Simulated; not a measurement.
# CoO: a series of runs, part 3 of 4

Runs on CoO, each read by itself: gap and moments.

DFT PBE, scalar-relativistic, plane waves, PAW. The steps go on from the part before.

## 5. F over the place (1/4, 1/4) of the surface cell, its height relaxed

The input, input.yaml:

```yaml
crystal:
  lattice:
    - [2.998104617, 0.0, 0.0]
    - [-0.0358981969, 2.9978896935, 0.0]
    - [0.0, 0.0, 25.3979028049]
  atoms:
    - { symbol: Co, position: [0.5, 0.5, 0.3346733022], spin: 2.64 }
    - { symbol: O, position: [0.0, 0.0, 0.3346733022], spin: 0.31 }
    - { symbol: Co, position: [0.0, 0.0, 0.4186422143], spin: 2.79 }
    - { symbol: O, position: [0.5, 0.5, 0.4186422143], spin: 0.39 }
    - { symbol: Co, position: [0.5, 0.5, 0.5106106456], spin: 2.71 }
    - { symbol: O, position: [0.0, 0.0, 0.5022252718], spin: 0.39 }
    - { symbol: Co, position: [0.0, 0.0, 0.5828127039], spin: 2.65 }
    - { symbol: O, position: [0.5, 0.5, 0.5913351215], spin: 0.35 }
    - { symbol: F, position: [0.75, 0.75, 0.6417329835], spin: 1.0 }
basis:
  ecutwfc: 420
kpoints:
  mp_grid: { grid: [10, 10, 1] }
hamiltonian:
  xc: pbe
scf:
  occupations: { method: gaussian, width: 0.1 }
output:
  forces: true
  eigenvalues: true
  populations: true
  write_density: true
  write_potential: true
  elf: true
  volumetric_format: npy
magnetization:
  spin_polarized: true
relax:
  adjacent_minimum: "off"
  f_tol: 0.02
  max_steps: 25
  constraints: [{ sites: [0, 1, 2, 3, 4, 5, 6, 7] }, { site: 8, fix: xy }]
efield:
  axis: 3
  dipole_correction: true
  ramp_width: 0.04
```

Started as:

```sh
$ dft run input.yaml --threads 4 --pin off --max-ram 10240MiB --backend cpu --events-out ev --progress --plain --runs-dir out
```

The log of the run:

```text
Warning: RAYON_NUM_THREADS=4 ignored (pool sized by the plan → 4); use --threads N
Engine: dft, aarch64-unknown-linux-gnu
Pseudopotentials: kind: paw
Pseudopotential: Co, paw, valence charge 17, recommended cutoff 420 eV (normal), Co.paw
Pseudopotential: O, paw, valence charge 6, recommended cutoff 420 eV (normal), O.paw
Pseudopotential: F, paw, valence charge 7, recommended cutoff 420 eV (normal), F.paw
Functional definition: PBE
  parameter kappa = 0.804
  parameter beta = 0.06672455060314922
  exchange = pbe_x(kappa = kappa, mu = beta*pi^2/3)
  correlation = pbe_c(beta = beta)
Crystal: 9 atoms, lattice volume = 228.276 Å³
Basis set: ecut = 420 eV, 4333 PW (Γ), exchange–correlation on 48×48×360 points (8 copies of the dense FFT grid, shifted against one another)
Bands: 68, of which v1, the nominal top of the filled ones, is band 50 counted from 1 (49 counted from 0)
Symmetry: 2 space group operations
k-points: 31 of 100 (time reversal used)
Non-local potential: Co, projectors of the file, l = 0: 3, l = 1: 2, l = 2: 3, l = 3: 1
Non-local potential: O, projectors of the file, l = 0: 2, l = 1: 2, l = 2: 1
Non-local potential: F, projectors of the file, l = 0: 2, l = 1: 2, l = 2: 1
PAW form: soft (Blöchl's): semilocal exchange-correlation on the pseudo side does not see the compensation charge
PAW one-centre angular grid: Co, 590 points (default); XC on 64 Gauss nodes
PAW one-centre angular grid: O, 110 points (default); XC on 64 Gauss nodes
PAW one-centre angular grid: F, 110 points (default); XC on 64 Gauss nodes
Initial density: superposition of atomic densities (neutral atoms: chi_scale 0, normalization atom)
Starting moments: Σ|m| = 13.23 μB on 9 of 9 sites
Initial wavefunctions: pseudopotential atomic-orbital guess
Functional: x = pbe(κ = 0.804, μ = 0.2195149727645171), c = pbe(β = 0.06672455060314922)
SCF iter   1: F=—  HF=-23561.387996 eV  |F-HF|=—  |Δ(HF+E_count)|=         —  Δρ=3.95e-2 (↑2.91e-2 ↓3.95e-2)  dr2=4.97e0  dr2_m=1.42e0  M=12.441 μB ∫|m|=12.478 μB  β_m=1.00  ethr=3.10e-3  p=-0.000 e·Å  D=-3.87e-6 V/Å  ΔV_dip=0.00 eV  dr2_dipole=6.45e-1  V_vac-E_F(+/−)=5.72/5.72 eV  ⟨swp⟩=9.0  Hψ=19398  notcnv=0  defer=60
Mixer restart at iter 1: flushing history
efield: sawtooth ramp at fractional position 0.9682 (placed from the atoms, in the widest stretch of the axis that holds none; the zero of the levels goes with the place), width 0.0400; the density the first Hamiltonian is built on has a dipole p = -0.000 e·Å; the dipole correction subtracts the counter field D = -3.87e-6 V/Å, which shifts the + side's vacuum level by +0.00 eV against the − side's; the planar-averaged density in the ramp window peaks in size at 1.9e-5 e/Å³
preconditioner: auto → LDOS  [metal: Δε(μ)=0.003 eV  Ē_g=11.489 eV  σ=0.100 eV  W_gap=0.01  n_scr=54 (ndim 8)  ℏωp=20.1 eV  f_vac=0.591  D(μ)=16.39/eV (n_scr^D=188)]
spin=Collinear: LDOS preconditioning applied to the charge; magnetization (m = ρ↑ − ρ↓) channel mixes plain (no charge-response kernel on spin).
SCF iter   2: F=—  HF=-23566.904052 eV  |F-HF|=—  |Δ(HF+E_count)|=    5.52e0  Δρ=1.66e-2 (↑1.50e-2 ↓1.66e-2)  dr2=2.09e0  dr2_m=3.18e-2  M=12.133 μB ∫|m|=12.223 μB  β_m=0.37  ethr=3.10e-3  p=-0.036 e·Å  D=-2.86e-2 V/Å  ΔV_dip=0.73 eV  dr2_dipole=2.68e-1  V_vac-E_F(+/−)=5.83/5.10 eV  ⟨swp⟩=2.1  Hψ=7457  notcnv=0  defer=473
density mixer auto → msr1: a metal under ldos (density of states about μ 3.10 of a free-electron gas's, 54 screened modes)
SCF iter   3: F=—  HF=-23571.050965 eV  |F-HF|=—  |Δ(HF+E_count)|=    4.15e0  Δρ=1.66e-2 (↑1.66e-2 ↓1.02e-2)  dr2=4.61e-1  dr2_m=2.48e-1  M=11.711 μB ∫|m|=11.845 μB  β_m=0.68  ethr=2.11e-3  p=-0.080 e·Å  D=-6.31e-2 V/Å  ΔV_dip=1.60 eV  dr2_dipole=2.22e-2  V_vac-E_F(+/−)=6.12/4.52 eV  ⟨swp⟩=2.1  Hψ=6506  notcnv=0  defer=473
SCF iter   4: F=—  HF=-23572.816731 eV  |F-HF|=—  |Δ(HF+E_count)|=    1.77e0  Δρ=9.99e-3 (↑9.99e-3 ↓7.68e-3)  dr2=4.45e-2  dr2_m=1.36e-1  M=11.131 μB ∫|m|=11.402 μB  β_m=0.84  ethr=4.66e-4  p=-0.132 e·Å  D=-1.05e-1 V/Å  ΔV_dip=2.66 eV  dr2_dipole=2.80e-4  V_vac-E_F(+/−)=6.76/4.11 eV  ⟨swp⟩=2.5  Hψ=8190  notcnv=0  defer=508
SCF iter   5: F=—  HF=-23572.983867 eV  |F-HF|=—  |Δ(HF+E_count)|=         —  Δρ=6.75e-3 (↑6.02e-3 ↓6.75e-3)  dr2=7.51e-2  dr2_m=5.39e-2  M=10.814 μB ∫|m|=11.384 μB  β_m=0.84  ethr=4.49e-5  p=-0.151 e·Å  D=-1.20e-1 V/Å  ΔV_dip=3.05 eV  dr2_dipole=1.95e-4  V_vac-E_F(+/−)=7.07/4.03 eV  ⟨swp⟩=3.0  Hψ=9231  notcnv=0  defer=508
SCF iter   6: F=—  HF=-23572.978117 eV  |F-HF|=—  |Δ(HF+E_count)|=   5.75e-3  Δρ=3.61e-3 (↑1.21e-3 ↓3.61e-3)  dr2=1.15e-2  dr2_m=9.70e-3  M=10.812 μB ∫|m|=11.474 μB  β_m=0.80  ethr=4.49e-5  p=-0.153 e·Å  D=-1.22e-1 V/Å  ΔV_dip=3.09 eV  dr2_dipole=7.63e-6  V_vac-E_F(+/−)=7.02/3.94 eV  ⟨swp⟩=2.5  Hψ=8462  notcnv=0  defer=498
SCF iter   7: F=—  HF=-23572.977477 eV  |F-HF|=—  |Δ(HF+E_count)|=   6.40e-4  Δρ=1.19e-3 (↑1.03e-3 ↓1.19e-3)  dr2=2.64e-3  dr2_m=1.43e-3  M=10.811 μB ∫|m|=11.478 μB  β_m=0.90  ethr=1.16e-5  p=-0.157 e·Å  D=-1.25e-1 V/Å  ΔV_dip=3.17 eV  dr2_dipole=1.41e-4  V_vac-E_F(+/−)=7.10/3.93 eV  ⟨swp⟩=2.7  Hψ=8589  notcnv=0  defer=511
SCF iter   8: F=—  HF=-23572.978440 eV  |F-HF|=—  |Δ(HF+E_count)|=   9.63e-4  Δρ=9.63e-4 (↑7.19e-4 ↓9.63e-4)  dr2=2.18e-3  dr2_m=4.77e-4  M=10.815 μB ∫|m|=11.491 μB  β_m=0.82  ethr=2.66e-6  p=-0.156 e·Å  D=-1.24e-1 V/Å  ΔV_dip=3.14 eV  dr2_dipole=3.87e-5  V_vac-E_F(+/−)=7.08/3.94 eV  ⟨swp⟩=2.8  Hψ=8349  notcnv=0  defer=511
SCF iter   9: F=—  HF=-23572.978154 eV  |F-HF|=—  |Δ(HF+E_count)|=   2.86e-4  Δρ=4.00e-4 (↑2.06e-4 ↓4.00e-4)  dr2=2.20e-4  dr2_m=1.12e-4  M=10.817 μB ∫|m|=11.499 μB  β_m=0.91  ethr=2.20e-6  p=-0.156 e·Å  D=-1.23e-1 V/Å  ΔV_dip=3.13 eV  dr2_dipole=9.62e-6  V_vac-E_F(+/−)=7.06/3.93 eV  ⟨swp⟩=2.8  Hψ=8162  notcnv=0  defer=511
SCF iter  10: F=—  HF=-23572.978344 eV  |F-HF|=—  |Δ(HF+E_count)|=   1.90e-4  Δρ=2.25e-4 (↑1.63e-4 ↓2.25e-4)  dr2=9.64e-5  dr2_m=3.38e-5  M=10.818 μB ∫|m|=11.504 μB  β_m=0.91  ethr=2.22e-7  p=-0.156 e·Å  D=-1.24e-1 V/Å  ΔV_dip=3.15 eV  dr2_dipole=2.55e-6  V_vac-E_F(+/−)=7.08/3.93 eV  ⟨swp⟩=2.8  Hψ=8022  notcnv=0  defer=511
SCF iter  11: F=—  HF=-23572.978391 eV  |F-HF|=—  |Δ(HF+E_count)|=   4.68e-5  Δρ=1.78e-4 (↑1.14e-4 ↓1.78e-4)  dr2=6.59e-5  dr2_m=1.34e-5  M=10.819 μB ∫|m|=11.505 μB  β_m=0.87  ethr=9.74e-8  p=-0.156 e·Å  D=-1.24e-1 V/Å  ΔV_dip=3.14 eV  dr2_dipole=2.25e-6  V_vac-E_F(+/−)=7.08/3.93 eV  ⟨swp⟩=2.1  Hψ=7494  notcnv=0  defer=511
SCF iter  12: F=—  HF=-23572.978405 eV  |F-HF|=—  |Δ(HF+E_count)|=   1.46e-5  Δρ=1.08e-4 (↑2.70e-5 ↓1.08e-4)  dr2=7.61e-6  dr2_m=6.32e-6  M=10.819 μB ∫|m|=11.504 μB  β_m=0.93  ethr=6.65e-8  p=-0.156 e·Å  D=-1.24e-1 V/Å  ΔV_dip=3.14 eV  dr2_dipole=1.11e-7  V_vac-E_F(+/−)=7.08/3.93 eV  ⟨swp⟩=2.2  Hψ=7272  notcnv=0  defer=511
SCF iter  13: F=—  HF=-23572.978435 eV  |F-HF|=—  |Δ(HF+E_count)|=   2.96e-5  Δρ=9.94e-5 (↑1.97e-5 ↓9.94e-5)  dr2=5.97e-6  dr2_m=5.38e-6  M=10.819 μB ∫|m|=11.504 μB  β_m=0.97  ethr=7.69e-9  p=-0.156 e·Å  D=-1.24e-1 V/Å  ΔV_dip=3.14 eV  dr2_dipole=2.53e-9  V_vac-E_F(+/−)=7.08/3.93 eV  ⟨swp⟩=3.0  Hψ=8735  notcnv=0  defer=511
SCF iter  14: F=—  HF=-23572.978450 eV  |F-HF|=—  |Δ(HF+E_count)|=   1.54e-5  Δρ=8.87e-5 (↑1.36e-5 ↓8.87e-5)  dr2=3.52e-6  dr2_m=4.30e-6  M=10.819 μB ∫|m|=11.504 μB  β_m=0.98  ethr=6.03e-9  p=-0.156 e·Å  D=-1.24e-1 V/Å  ΔV_dip=3.14 eV  dr2_dipole=6.78e-9  V_vac-E_F(+/−)=7.08/3.93 eV  ⟨swp⟩=2.0  Hψ=7227  notcnv=0  defer=511
SCF iter  15: F=—  HF=-23572.978483 eV  |F-HF|=—  |Δ(HF+E_count)|=   3.33e-5  Δρ=8.17e-5 (↑1.10e-5 ↓8.17e-5)  dr2=3.11e-6  dr2_m=3.61e-6  M=10.819 μB ∫|m|=11.503 μB  β_m=0.41  ethr=3.56e-9  p=-0.156 e·Å  D=-1.24e-1 V/Å  ΔV_dip=3.14 eV  dr2_dipole=6.63e-8  V_vac-E_F(+/−)=7.08/3.93 eV  ⟨swp⟩=2.9  Hψ=7749  notcnv=0  defer=511
SCF iter  16: F=—  HF=-23572.978502 eV  |F-HF|=—  |Δ(HF+E_count)|=   1.85e-5  Δρ=7.52e-5 (↑5.67e-6 ↓7.52e-5)  dr2=1.87e-6  dr2_m=3.17e-6  M=10.819 μB ∫|m|=11.503 μB  β_m=0.15  ethr=3.14e-9  p=-0.156 e·Å  D=-1.24e-1 V/Å  ΔV_dip=3.14 eV  dr2_dipole=4.88e-9  V_vac-E_F(+/−)=7.08/3.93 eV  ⟨swp⟩=2.3  Hψ=7305  notcnv=0  defer=511
SCF iter  17: F=-23572.978516 eV  HF=-23572.978516 eV  |F-HF|=3.35e-7  |Δ(HF+E_count)|=   1.40e-5  Δρ=9.16e-5 (↑4.27e-6 ↓9.16e-5)  dr2=6.45e-6  dr2_m=4.54e-6  M=10.819 μB ∫|m|=11.503 μB  ethr=1.89e-9  p=-0.156 e·Å  D=-1.24e-1 V/Å  ΔV_dip=3.14 eV  dr2_dipole=7.47e-8  V_vac-E_F(+/−)=7.08/3.93 eV  ⟨swp⟩=22.1  Hψ=43540  notcnv=0
SCF 1 converged in 17 iterations: F = -23572.978516 eV  dr2 = 6.45e-6
relax step   1: F+E_penalty+E_count = -23572.97851627 eV  Δ(F+E_penalty+E_count) = +0.000e0 eV  max|allowed force component| = 5.252e0 eV/Å  Δτ_max = 0.0000 Å  (17 SCF iters, dr2 threshold 1.00e-5 eV, accepted)
[... 20 lines left out ...]
relax step   2: F+E_penalty+E_count = -23573.43809264 eV  Δ(F+E_penalty+E_count) = -4.596e-1 eV  max|allowed force component| = 2.891e0 eV/Å  Δτ_max = 0.1144 Å  (10 SCF iters, dr2 threshold 1.00e-4 eV, accepted)
[... 16 lines left out ...]
relax step   3: F+E_penalty+E_count = -23573.70876314 eV  Δ(F+E_penalty+E_count) = -2.707e-1 eV  max|allowed force component| = 5.902e-1 eV/Å  Δτ_max = 0.1655 Å  (9 SCF iters, dr2 threshold 1.00e-4 eV, accepted)
[... 15 lines left out ...]
relax step   4: F+E_penalty+E_count = -23573.72737807 eV  Δ(F+E_penalty+E_count) = -1.861e-2 eV  max|allowed force component| = 3.602e-3 eV/Å  Δτ_max = 0.0656 Å  (9 SCF iters, dr2 threshold 2.18e-5 eV, accepted)
[... 19 lines left out ...]
relax step   5: F+E_penalty+E_count = -23573.72741372 eV  Δ(F+E_penalty+E_count) = -3.565e-5 eV  max|allowed force component| = 3.686e-3 eV/Å  Δτ_max = 0.0000 Å  (12 SCF iters, accepted)
WARN: The output density's exchange-correlation potential varies sharply where the density is thin. Do not read a vacuum level from v_tot or v_xc, or from such a field of the output density. On a cell that repeats whose density bears no net charge and no dipole along the vacuum's axis use v_es (v_loc + v_h of the components); under efield.dipole_correction with no amplitude use v_es + v_field, which holds any external_charges[].barrier, or the levels of the report's work_function block, which leave it out; under a non-zero efield.amplitude the vacuum is tilted and has no level; on a cell that repeats and bears such a dipole with no correction it is tilted too, and efield.dipole_correction with no amplitude gives each side of its ramp a level where efield: is served; in a cell that repeats whose density bears a net charge (total_charge, or a fill off its count) it is curved and has none; of a slab under crystal.periodic whose density bears no net charge use v_es, which has a level on each side, short of where the two are joined; of another it falls or rises all the way out and has none; of a slab beside external_charges read slab_vacuum_level instead, which it has where they leave it neutral. The grid or the basis barely resolves most such structure, and the values can differ between equally converged runs; as a rule a tighter scf.convergence.dr2_threshold does not remove it. Where the density itself ripples (under the LDA too) a higher basis.ecutwfc lessens it. The files hold the spikes' plane waves up to the density's cutoff. Files: v_tot_of_output_density and the like, and their columns of v_z.tsv (output.write_potential); v_xc_of_output_density and the like, and their columns of v_comp_z.tsv (output.write_potential_components). Measured: with its Gaussian average of σ = 0.25 Å subtracted twice, the exchange-correlation potential is over 0.1 eV at 1840 of the grid points where the equally averaged density (valence and model cores) is under 1e-3 e/Å³, and 0.366 eV at the most among them, at an averaged density of 5.0e-8 e/Å³. The input density's (outcome.potential() and, of a run that writes arrays, v_tot and v_xc) is over 0.1 eV, so measured, at 92 points of its own thin density, 0.422 eV at the most. See output.write_potential in the manual, Limitations
WARN: an SCF from ferrimagnetic starting moments (-2.64, 0.31, -2.79, 0.39, 2.71, 0.39, 2.65, 0.35, 1.00 Bohr magnetons, atom by atom) was not made, by what the run has read of turns of its moments that order reads lower: the deck asks for what bars it, or types moments that do (magnetization.spin_polarized, in the input reference, names some of the keys), or the run goes by scf.lower_state_search: light, the default, which as a rule tries one only behind a close that has lost an order of both signs, or on which an open d or half-filled 4f shell of a PAW file has lost a moment that was set nearer to Hund's than to what is left; or, under a Hubbard U, one that names an f shell that the input leaves bare beside given moments, or a larger moment for a shell of low spin that is given one. standard, with a start from the atoms, tries one behind each close (in a relaxation, ahead of its steps or at their end). To set out from that order, type those moments (crystal.atoms[].spin; where shells were raised to Hund's moment, beside crystal.symmetry.detect: false) under scf.lower_state_search: light. The bands of the close that named these starting moments, or of the one ahead of a search that led to it (under cold or Methfessel-Paxton smearing those of the Gaussian ahead of it) read a cost of -101.52 meV for the turn to them, carried on from a small turn (-101.52 by the pairs of d shells alone)
SCF converged after 12 iterations
Magnetization: 10.9439 μB (54.9720 up, 44.0280 down)
Absolute magnetization: 11.7496 μB (∫|ρ↑−ρ↓|, with the PAW one-centre terms)
Spin contamination: 0.4330 ħ² per cell (⟨S²⟩ above its minimum at these occupations)
Per-site moments (μB) at R_I (Å): [(2.3943985512690045, 0.8692406063955398), (0.28090019994705334, 0.8692406063955398), (2.5099309630964695, 0.8692406063955398), (0.33593050641431343, 0.8692406063955398), (2.24430256675241, 0.8457208620649352), (0.2977134906737743, 0.8442851042060647), (2.4512493681319345, 0.8442851042060647), (0.11709979710601465, 0.7990625909194409), (-0.24352769992169457, 0.7990625909194409)]
Free energy (F): -23573.727414 eV
Harris-Foulkes:  -23573.727414 eV  (|F-HF|=8.27e-9)
Internal energy: -23573.656256 eV  (E = F + TS)
E sigma→0 (E₀):  -23573.691835 eV
Entropy (-TS):   -0.071158 eV (-7.906 meV/atom)
Fermi energy:    0.655399 eV
Dipole field:    D = -0.202217 V/Å  (p = -0.255103 e·Å, saw-weighted, corrected)
Work function:   Φ+ = 9.0434 eV   Φ− = 3.9075 eV
Levels:          The Fermi level and band energies are counted from a zero that moves with the ramp; work functions are not
--- Per-component energies (eV) ---
  E_band       = -2482.462575
  E_kinetic    = 2668.007741
  E_local      = -185303.654700  (includes V_loc(G=0)·N_el)
  E_nonlocal   = 2126.248776
  E_hartree    = 90741.152688
  E_xc         = -991.431188
  E_vxc        = -1273.508413  (∫ρ·V_xc dr)
  E_paw        = -6903.956869  (= ΣΔE_a)
  E_vpaw       = -2175.424805  (= ΣTr[D̂ρ^β])
  E_aug_tail   = 0.011608  (compensation charges beyond the density's cutoff)
  E_efield     = 0.025793  (sawtooth field / dipole correction)
  E_vefield    = -6.465518  (∫n·V_field dr)
  E_ewald      = 74089.939895
  E_smearing   = -0.071158  (= −TS)
  E_closure    = 0.000000  (closes the sum)
  Σ components = -23573.727414   (vs F -23573.727414, Δ=0.00e0)
--- Forces (eV/Å), atoms counted from 1 ---
  atom   1  Co     0.01312605     0.01328417     0.48381881
  atom   2  O      0.02316061     0.02343961    -0.20783806
  atom   3  Co    -0.04998271    -0.05058481    -0.24879133
  atom   4  O      0.02126108     0.02151720     0.09377923
  atom   5  Co    -0.25939657    -0.26252131     0.08158624
  atom   6  O      0.10006911     0.10127456    -0.04657648
  atom   7  Co    -0.09780999    -0.09898822     1.72592059
  atom   8  O     -0.58756543    -0.59464334    -1.88559380
  atom   9  F      0.83714722     0.84723165     0.00368554
  max |Σ_I F_I| component: 9.50e-6 eV/Å
--- Band table (eV; the first three rows and the last of 62) ---
  k-point 0 ↑: bands = ["-96.4202", "-96.2568", "-96.1338", "-96.0210", "-60.1094", "-59.7116", "-59.6160", "-59.5330", "-59.4965", "-59.4882", "-59.4773", "-59.4175", "-59.3321", "-59.2290", "-59.2078", "-59.1213", "-20.5490", "-19.4513", "-18.8434", "-18.2221", "-18.0967", "-6.3746", "-5.4038", "-4.6740", "-3.9038", "-3.8008", "-3.7359", "-3.4163", "-3.3367", "-3.3216", "-3.2629", "-3.0845", "-2.9855", "-2.9262", "-2.8094", "-2.6660", "-2.5993", "-2.5748", "-2.5138", "-2.3756", "-2.3635", "-2.2599", "-2.1938", "-2.1357", "-1.7084", "-1.6143", "-1.5448", "-1.4808", "-1.3355", "-1.2130", "-1.2045", "-1.0696", "-0.9943", "-0.8219", "-0.5702", "0.5127", "1.7257", "3.0963", "4.5227", "5.2716", "6.0828", "6.4259", "7.8533", "9.1215", "9.6813", "10.2824", "10.8850", "12.2199"]
[... 3 lines left out ...]
--- Relaxed structure (5 steps of the walk, 5 accepted, 0 SCFs on fresh bases) ---
  F+E_penalty+E_count = -23573.72741372 eV   max|allowed force component| = 3.686e-3 eV/Å
  atoms:
    - { symbol: Co, position: [0.5, 0.5, 0.3346733021999999] }
    - { symbol: O, position: [0.0, 0.0, 0.3346733021999999] }
    - { symbol: Co, position: [0.0, 0.0, 0.41864221429999987] }
    - { symbol: O, position: [0.5, 0.5, 0.41864221429999987] }
    - { symbol: Co, position: [0.5, 0.5, 0.5106106455999999] }
    - { symbol: O, position: [0.0, 0.0, 0.5022252717999999] }
    - { symbol: Co, position: [0.0, 0.0, 0.5828127038999998] }
    - { symbol: O, position: [0.5, 0.5, 0.5913351214999999] }
    - { symbol: F, position: [0.7499999999999999, 0.7499999999999999, 0.6553372391540073] }
--- Löwdin populations: 9 sites ---
  site symbol       q [e]    m [muB]
     0     Co     15.9156     2.4915
     1      O      6.9613     0.3576
     2     Co     15.8829     2.5487
     3      O      6.9688     0.4271
     4     Co     15.9868     2.3106
     5      O      6.9456     0.3822
     6     Co     15.8025     2.5159
     7      O      6.7128     0.1770
     8      F      7.3199    -0.2573
  spilling = 0.005089 (of n_electrons = 99.000000)
```

Caution: the run may have ended on a state that is not the lowest.

Wall time 4.8 min (4 threads of Arm Neoverse V1, shared host); peak memory 1.2 GiB.

The maps below are laid out on this run's own conventional cell (a, b, c = 4.214, 4.265, 25.398 Å).

Density in a lattice plane of the grid's cell (edges 4.21 and 25.40 Å, at 0.000 of the third edge), which holds Co and O and F.

Values in e/Å³, 12 rows by 6 columns:
```
 0.00  0.00  0.00  0.00  0.00  0.00
 0.00  0.00  0.00  0.00  0.00  0.00
 0.00  0.00  0.00  0.00  0.00  0.00
 0.12  0.01  0.01  0.12  4.74  4.34
51.75  1.96  1.14  6.31  1.18  1.95
 7.60  1.33  1.51 28.18  1.53  1.33
50.91  1.96  1.31  7.43  1.31  1.96
 7.44  1.31  1.98 50.65  1.98  1.31
 0.00  0.00  0.00  0.02  0.00  0.00
 0.00  0.00  0.00  0.00  0.00  0.00
 0.00  0.00  0.00  0.00  0.00  0.00
 0.00  0.00  0.00  0.01  0.00  0.00
```
Columns run along the first of these edges and rows up along the second, over one cell in 6 and 12 even steps from the bottom left corner. Atoms in the plane (fractional): Co at (0.50, 0.33), O at (0.00, 0.33), Co at (0.00, 0.42), O at (0.50, 0.42), Co at (0.50, 0.51), O at (0.00, 0.50), Co at (0.00, 0.58), O at (0.50, 0.59), F at (0.75, 0.66).

ELF in the same plane.

Ten even steps from ' ' (0.00) to '@' (0.95):
```
            
            
            
            
            
        --::
==    ::####
##..%%++##..
......::....
::%%::@@::%%
....--##--..
**..**%%**..
####::%%::##
##==......==
            
            
            
            
            
            
```
Columns run along the first of these edges and rows up along the second, over one cell in 6 and 20 even steps from the bottom left corner. Atoms in the plane (fractional): Co at (0.50, 0.33), O at (0.00, 0.33), Co at (0.00, 0.42), O at (0.50, 0.42), Co at (0.50, 0.51), O at (0.00, 0.50), Co at (0.00, 0.58), O at (0.50, 0.59), F at (0.75, 0.66).

Both are smooth fields of the valence electrons: close to the nuclei they are not physical.

Spin density (up less down) in a lattice plane of the grid's cell (edges 4.21 and 25.40 Å, at 0.000 of the third edge), which holds Co and O and F.

Ten even steps from '0' (-0.81 e/Å³) to '9' (4.68 e/Å³):
```
111111
111111
111111
111111
111111
111111
111101
611111
111111
212921
211111
411111
211611
111211
111111
111111
111111
111111
111111
111111
```
Columns run along the first of these edges and rows up along the second, over one cell in 6 and 20 even steps from the bottom left corner. Atoms in the plane (fractional): Co at (0.50, 0.33), O at (0.00, 0.33), Co at (0.00, 0.42), O at (0.50, 0.42), Co at (0.50, 0.51), O at (0.00, 0.50), Co at (0.00, 0.58), O at (0.50, 0.59), F at (0.75, 0.66).

Maxima of ELF outside the ion cores: 0.86 in the shell around O, 0.6 Å from O; 0.86 beside F, off the lines to its neighbours, 0.6 Å from F; 0.86 beside O, off the lines to its neighbours, 0.6 Å from O.

(Continued in part 4 of 4.)
